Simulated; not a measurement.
Molecular dynamics of Na₇Sr₄Si₂As₈, charge -1

input.yaml

```yaml
crystal:
  lattice:
    - [4.818422, -8.312012, 0.0]
    - [4.818422, 8.312012, 0.0]
    - [-0.105759, 0.0, 7.492996]
  atoms:
    - { symbol: Na, position: [0.525405, 0.051774, 0.382757] }
    - { symbol: Na, position: [0.051774, 0.525405, 0.882757] }
    - { symbol: Na, position: [0.708845, 0.863923, 0.212711] }
    - { symbol: Na, position: [0.15305, 0.859261, 0.203365] }
    - { symbol: Na, position: [0.863923, 0.708845, 0.712711] }
    - { symbol: Na, position: [0.283412, 0.138454, 0.686783] }
    - { symbol: Na, position: [0.859261, 0.15305, 0.703365] }
    - { symbol: Sr, position: [0.951212, 0.472174, 0.37966] }
    - { symbol: Sr, position: [0.520334, 0.469103, 0.37949] }
    - { symbol: Sr, position: [0.472174, 0.951212, 0.87966] }
    - { symbol: Sr, position: [0.469103, 0.520334, 0.87949] }
    - { symbol: Si, position: [0.337577, 0.672513, 0.496897] }
    - { symbol: Si, position: [0.672513, 0.337577, 0.996897] }
    - { symbol: As, position: [0.335003, 0.661701, 0.171996] }
    - { symbol: As, position: [0.661701, 0.335003, 0.671996] }
    - { symbol: As, position: [0.804801, 0.613957, 0.102297] }
    - { symbol: As, position: [0.389636, 0.193729, 0.088766] }
    - { symbol: As, position: [0.802134, 0.191921, 0.094288] }
    - { symbol: As, position: [0.193729, 0.389636, 0.588766] }
    - { symbol: As, position: [0.613957, 0.804801, 0.602297] }
    - { symbol: As, position: [0.191921, 0.802134, 0.594288] }
total_charge: -1
basis:
  ecutwfc: 420.0
kpoints:
  mp_grid: { grid: [1, 1, 1] }
hamiltonian:
  xc: pbe
scf:
  occupations: { method: fermi_dirac, width: 0.05 }
  lower_state_search: "off"
md:
  timestep: 2
  n_steps: 400
  ensemble: nvt_langevin
  temperature: 1500.0
  initial_velocities: maxwell_boltzmann
  seed: 214866
  friction: 0.005
```

Command:

```bash
$ dft run input.yaml --threads 2 --pin off --max-ram 5120MiB --backend cpu --events-out ev --progress --plain --runs-dir out
```

It starts from an unrelaxed structure (largest force component 0.56 eV/Å).

Output, in part (step lines):

```
md step     0: t =     0.00 fs  T =  1428.6 K  F+E_penalty+E_count = -64708.74154129 eV  E_kin = 3.877800 eV  (11 SCF iters)
md step     1: t =     2.00 fs  T =  1414.1 K  F+E_penalty+E_count = -64708.73749776 eV  E_kin = 3.838505 eV  (8 SCF iters)
md step     2: t =     4.00 fs  T =  1398.3 K  F+E_penalty+E_count = -64708.71359906 eV  E_kin = 3.795664 eV  (8 SCF iters)
md step     3: t =     6.00 fs  T =  1369.1 K  F+E_penalty+E_count = -64708.67230237 eV  E_kin = 3.716363 eV  (8 SCF iters)
md step     4: t =     8.00 fs  T =  1276.4 K  F+E_penalty+E_count = -64708.61705516 eV  E_kin = 3.464860 eV  (8 SCF iters)
md step     5: t =    10.00 fs  T =  1232.4 K  F+E_penalty+E_count = -64708.54962513 eV  E_kin = 3.345247 eV  (6 SCF iters)
md step     6: t =    12.00 fs  T =  1205.5 K  F+E_penalty+E_count = -64708.47134086 eV  E_kin = 3.272397 eV  (5 SCF iters)
md step     7: t =    14.00 fs  T =  1164.9 K  F+E_penalty+E_count = -64708.38383114 eV  E_kin = 3.162028 eV  (5 SCF iters)
[... lines left out ...]
md step   400: t =   800.00 fs  T =  1163.9 K  F+E_penalty+E_count = -64705.47172083 eV  E_kin = 3.159253 eV  (11 SCF iters)
```

The steps, from the saved trajectory:

```csv
time (fs),T (K),potential energy less start (eV)
0,1429,0.000
26,1023,1.052
52,693,2.327
78,1135,2.035
104,1104,2.568
130,959,3.013
156,1042,3.277
182,1550,2.620
208,1415,3.002
234,1203,3.483
260,1304,3.346
286,1252,3.964
312,1054,3.719
338,934,3.955
364,1368,3.052
390,1452,2.857
416,1332,3.691
442,1688,2.983
468,1844,2.839
494,1672,3.204
520,1422,4.707
546,1353,4.780
572,1797,3.923
598,1897,3.884
624,1710,4.358
650,1554,4.350
676,1580,4.281
702,1522,4.160
728,1547,3.744
754,1091,4.160
780,1428,3.291
```

All steps were run. A run of 0.8 ps of so small a system gives no equilibrium averages. Limits of this set-up: coarse k mesh, no spin, though dangling bonds at a vacancy may carry it, a small cell, in which the defect meets its images, a typed lattice constant that wasn't relaxed here, charged cell in a uniform background, uncorrected.

Mean squared displacements from the first frame to the last, about the centre of mass: Na 0.53 Å², Sr 0.10 Å², Si 0.03 Å², As 0.12 Å².

Last frame:

```xyz
21
Lattice="4.8184 -8.3120 0.0000 4.8184 8.3120 0.0000 -0.1058 0.0000 7.4930" Properties=species:S:1:pos:R:3
Na 2.458 -3.142 3.041
Na 2.324 5.436 6.197
Na 6.933 2.430 1.305
Na 3.908 7.606 1.255
Na 7.044 -0.167 5.049
Na 1.634 -0.681 4.182
Na 4.862 -5.371 5.583
Sr 6.340 -3.133 2.166
Sr 3.949 0.125 2.445
Sr 6.005 5.009 6.135
Sr 3.678 1.245 6.100
Si 4.134 3.782 3.324
Si 3.930 -1.921 7.206
As 3.767 3.386 0.749
As 4.369 -1.615 4.760
As 6.032 -0.745 0.359
As 2.009 -0.576 0.553
As 4.152 -4.181 0.682
As 2.079 2.198 3.713
As 6.123 2.800 3.960
As 4.079 5.858 3.984
```

The run took 7.2 min on 2 threads of AMD EPYC 9R45 (Zen 5), on a shared host, peak memory 0.82 GiB.
